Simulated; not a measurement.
# LaF5: a trial structure relaxed

Aim: relax a trial structure of LaF5 and see where it ends.

Program: an electronic-structure code. Level of theory: DFT PBE, scalar-relativistic, plane waves, PAW. These are calculated values, not measurements.

## Step 1: The structure to begin with

The structure is hexagonal, space group P6/mmm (No. 191). Conventional cell: a = 5.108 Å, b = 5.108 Å, c = 4.070 Å, α = 90.00°, β = 90.00°, γ = 120.00°. La (site symmetry 6/mmm) has 18 F at 2.95 to 3.27 Å as nearest neighbours. F (site symmetry -6m2) is surrounded by 9 F at 2.51 to 2.95 Å and 3 La at 2.95 Å. F (site symmetry mmm) is surrounded by 8 F at 2.51 to 2.55 Å and 4 La at 3.27 Å.

As a file:

```
La F
1.0
     5.10787    0.00000    0.00000
    -2.55394    4.42355    0.00000
     0.00000    0.00000    4.07027
La F
1 5
Direct
  0.00000 0.00000 0.00000
  0.33333 0.66667 0.00000
  0.66667 0.33333 0.00000
  0.50000 0.00000 0.50000
  0.50000 0.50000 0.50000
  0.00000 0.50000 0.50000
```

A structure generator made this guess: species swapped into a database cell of PrNi5 (P6/mmm, No. 191), with La on the Pr sites and F on the Ni sites. Lengths come from tabulated atomic sizes and are only a guess.

## Step 2: A first look at the guess

input.yaml

```yaml
crystal:
  lattice:
    - [5.10787456, 0.0, 0.0]
    - [-2.55393728, 4.42354913, 0.0]
    - [0.0, 0.0, 4.07027323]
  atoms:
    - { symbol: La, position: [0.0, 0.0, 0.0] }
    - { symbol: F, position: [0.33333333, 0.66666667, 0.0] }
    - { symbol: F, position: [0.66666667, 0.33333333, 0.0] }
    - { symbol: F, position: [0.5, 0.0, 0.5] }
    - { symbol: F, position: [0.5, 0.5, 0.5] }
    - { symbol: F, position: [0.0, 0.5, 0.5] }
basis:
  ecutwfc: 420
kpoints:
  mp_grid: { grid: [6, 6, 4] }
hamiltonian:
  xc: pbe
scf:
  occupations: { method: gaussian, width: 0.1 }
  lower_state_search: "off"
output:
  forces: true
  stress: true
  eigenvalues: true
```

Command:

```console
$ dft run input.yaml --threads 1 --pin off --max-ram 2560MiB --backend cpu --events-out ev --progress --plain --runs-dir out
```

Log (excerpt; [...] marks lines left out):

```text
Warning: RAYON_NUM_THREADS=1 ignored (pool sized by the plan → 1); use --threads N
[...]
Pseudopotentials: kind: paw
Pseudopotential: La, paw, valence charge 11, recommended cutoff 420 eV (normal), La.paw
Pseudopotential: F, paw, valence charge 7, recommended cutoff 420 eV (normal), F.paw
Functional definition: PBE
[...]
Crystal: 6 atoms, lattice volume = 91.968 Å³
Basis set: ecut = 420 eV, 1807 PW (Γ), exchange–correlation on 72×72×60 points (8 copies of the dense FFT grid, shifted against one another)
Bands: 29, of which v1, the nominal top of the filled ones, is band 23 counted from 1 (22 counted from 0)
Symmetry: 24 space group operations
Space group: P6/mmm (ITA 191), of the structure as read, at distance tolerance 4.5e-5 Å
[...]
Free energy (F): -10288.337640 eV
[...]
E sigma→0 (E₀):  -10288.300215 eV
Entropy (-TS):   -0.074849 eV (-12.475 meV/atom)
Fermi energy:    3.535173 eV
[...]
--- Forces (eV/Å), atoms counted from 1 ---
  atom   1  La     0.00000000     0.00000000     0.00000000
  atom   2  F     -0.00000000    -0.00000000     0.00000000
  atom   3  F     -0.00000000     0.00000000     0.00000000
  atom   4  F      0.00000000     0.00000000     0.00000000
  atom   5  F      0.00000000     0.00000000     0.00000000
  atom   6  F      0.00000000     0.00000000     0.00000000
[...]
--- Stress (GPa, compression-positive) ---
      -21.884279       0.000000       0.000000
        0.000000     -21.884279       0.000000
        0.000000       0.000000       5.506375
  P = ⅓ Tr σ = -12.7541 GPa (-127.541 kbar)
--- Band table (eV; the first three rows and the last of 21) ---
[... band rows left out ...]
[...]
```

Run time: 4.8 s. Hardware: 1 thread of Intel Xeon at 2.50GHz (Skylake/Cascade Lake), shared host; peak memory 0.39 GiB.

The probe gives pressure -12.8 GPa, largest force 0.00 eV/Å, gap on this mesh none (metal). A cheap, loose relaxation comes first.

(Part 1 of 3 ends here.)
